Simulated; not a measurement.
# TiS (triplet): geometry optimisation

Where does this start of TiS (triplet) end when it is relaxed?

Computed with an electronic-structure code, Gaussian basis. Level: UKS PBE0/def2-TZVP.

## (1) The starting structure

2 atoms, charge 0, spin multiplicity 3.

Atoms are counted from 1 here; the program's logs count them from 0.

Bond lengths: Ti1–S2 2.500 Å.

As a file:

```xyz
2
STi
Ti    0.0000    0.0000    0.0000
S     0.0000    0.0000    2.5000
```

The start is set by covalent radii. Sticks and bond lists go by distance. 

## (2) Relaxation

in.yaml reads:

```yaml
crystal:
  periodic: [false, false, false]
  atoms:
    - {symbol: Ti, position_ang: [0.000000, 0.000000, 0.000000]}
    - {symbol: S, position_ang: [0.000000, 0.000000, 2.500000]}
basis:
  gaussian: {orbitals: def2-TZVP}
magnetization: {spin_polarized: true, initial_magnetization: 2}
hamiltonian: {xc: pbe0}
relax: {f_tol: 0.004, max_steps: 80}
```

The run is started by

```console
> dft run in.yaml --threads 1 --pin off --events-out ev --progress --plain --max-ram 2176MiB
```

The log of the run:

```text
Functional definition: PBE0
  name "PBE0"
  cite "Adamo & Barone, J. Chem. Phys. 110, 6158 (1999) doi:10.1063/1.478522"
  cite "Perdew, Burke & Ernzerhof, Phys. Rev. Lett. 77, 3865 (1996) doi:10.1103/PhysRevLett.77.3865"
  parent pbe
  parameter a = 0.25
  parameter kappa = 0.804
  parameter beta = 0.06672455060314922
  exchange = (1 - a)*pbe_x(kappa = kappa, mu = beta*pi^2/3) + a*exact_x
  correlation = pbe_c(beta = beta)
737 factors; their error is unknown
mean field evaluation 1: about -33935.8255 eV, gradient 2.2e1 eV
mean field evaluation 2: about -33809.2955 eV, gradient 1.3e2 eV
mean field evaluation 4: about -33937.0024 eV, gradient 2.1e1 eV
mean field evaluation 8: about -33939.3147 eV, gradient 6.4e-1 eV
mean field evaluation 16: about -33939.4772 eV, gradient 5.9e-3 eV
mean field evaluation 32: about -33939.4772 eV, gradient 1.5e-5 eV
mean field -33939.47724390 eV, -1247.2527837093 hartree, gradient 7.1e-6 eV, S^2 2.280580; 2 other end points of the search recorded, 0 dependent functions left out
the calculation of the forces begins
reference -33939.47727342 eV, -1247.2527847944 hartree; 20, 18 occupied and 62, 64 virtual orbitals, 737 factors
relax step   1: F+E_penalty+E_count = -33939.47724390 eV  Δ(F+E_penalty+E_count) = +0.000e0 eV  max|allowed force component| = 4.046e0 eV/Å  Δτ_max = 0.0000 Å  (118 SCF iters, accepted)
these checks for a lower state are left out or cut short: starts, cluster_reference, orbital_swaps, neighbouring_geometries, increment
737 factors; their error is unknown
mean field -33940.69173295 eV, -1247.2974153588 hartree, gradient 1.6e-5 eV, S^2 2.064283; 0 other end points of the search recorded, 0 dependent functions left out
the calculation of the forces begins
reference -33940.69176372 eV, -1247.2974164896 hartree; 20, 18 occupied and 62, 64 virtual orbitals, 737 factors
relax step   2: F+E_penalty+E_count = -33940.69173295 eV  Δ(F+E_penalty+E_count) = -1.214e0 eV  max|allowed force component| = 9.605e-1 eV/Å  Δτ_max = 0.1950 Å  (54 SCF iters, accepted)
these checks for a lower state are left out or cut short: starts, cluster_reference, orbital_swaps, neighbouring_geometries, increment
737 factors; their error is unknown
mean field evaluation 64: about -33940.6959 eV, gradient 1.1e-5 eV
mean field -33940.69586781 eV, -1247.2975673122 hartree, gradient 1.1e-5 eV, S^2 2.046433; 0 other end points of the search recorded, 0 dependent functions left out
the calculation of the forces begins
reference -33940.69589856 eV, -1247.2975684420 hartree; 20, 18 occupied and 62, 64 virtual orbitals, 737 factors
relax step   3: F+E_penalty+E_count = -33940.69586781 eV  Δ(F+E_penalty+E_count) = -4.135e-3 eV  max|allowed force component| = 9.722e-1 eV/Å  Δτ_max = 0.0403 Å  (49 SCF iters, accepted)
these checks for a lower state are left out or cut short: starts, cluster_reference, orbital_swaps, neighbouring_geometries, increment
737 factors; their error is unknown
mean field -33940.71307001 eV, -1247.2981994813 hartree, gradient 9.9e-6 eV, S^2 2.054853; 0 other end points of the search recorded, 0 dependent functions left out
the calculation of the forces begins
reference -33940.71310078 eV, -1247.2982006119 hartree; 20, 18 occupied and 62, 64 virtual orbitals, 737 factors
relax step   4: F+E_penalty+E_count = -33940.71307001 eV  Δ(F+E_penalty+E_count) = -1.720e-2 eV  max|allowed force component| = 1.180e-1 eV/Å  Δτ_max = 0.0209 Å  (49 SCF iters, accepted)
these checks for a lower state are left out or cut short: starts, cluster_reference, orbital_swaps, neighbouring_geometries, increment
737 factors; their error is unknown
mean field -33940.71336148 eV, -1247.2982101925 hartree, gradient 1.7e-5 eV, S^2 2.053765; 0 other end points of the search recorded, 0 dependent functions left out
the calculation of the forces begins
reference -33940.71339224 eV, -1247.2982113230 hartree; 20, 18 occupied and 62, 64 virtual orbitals, 737 factors
relax step   5: F+E_penalty+E_count = -33940.71336148 eV  Δ(F+E_penalty+E_count) = -2.915e-4 eV  max|allowed force component| = 8.572e-4 eV/Å  Δτ_max = 0.0025 Å  (49 SCF iters, accepted)
737 factors; their error is unknown
mean field evaluation 96: about -33940.7133 eV, gradient 3.0e-2 eV
mean field -33940.71336148 eV, -1247.2982101925 hartree, gradient 1.7e-5 eV, S^2 2.053765; 6 other end points of the search recorded, 0 dependent functions left out
the calculation of the forces begins
reference -33940.71339224 eV, -1247.2982113230 hartree; 20, 18 occupied and 62, 64 virtual orbitals, 737 factors
Total energy: -33940.71339224 eV, -1247.2982113230 hartree
Atom 0 at    -0.000000    -0.000000     0.216820 Å, force     0.000000    -0.000000    -0.000857 eV/Å
Atom 1 at     0.000000     0.000000     2.283180 Å, force    -0.000000     0.000000     0.000857 eV/Å
Dipole moment:     0.000000     0.000000    -1.198659 e Å
```

It took 29 s on 1 thread of Arm Neoverse V2, shared host; peak memory 0.25 GiB.

The steps of the relaxation:

| step | energy from step 1 (eV) | largest force component (eV/Å) |
| --- | --- | --- |
| 1 | 0.0000 | 4.0456 |
| 2 | -1.2145 | 0.9605 |
| 3 | -1.2186 | 0.9722 |
| 4 | -1.2358 | 0.1180 |
| 5 | -1.2361 | 0.0009 |

The bond:

| bond | before (Å) | after (Å) | change (Å) |
| --- | --- | --- | --- |
| Ti1–S2 | 2.500 | 2.066 | -0.434 |

Mulliken charges at the end point, from the report:

| atom | value (e) |
| --- | --- |
| Ti1 | 0.55 |
| S2 | -0.55 |

At the end: Bond lengths: Ti1–S2 2.066 Å.

## (3) Summary of results

```
                  quantity           value
                     steps               5
             energy gained        1.236 eV
shift from the start (rms)         0.217 Å
              total energy  -33940.7134 eV
             dipole moment          5.76 D
                      ⟨S²⟩           2.054
```

The bonds of the start are those of the end. Ti1–S2 went from 2.500 to 2.066 Å. 
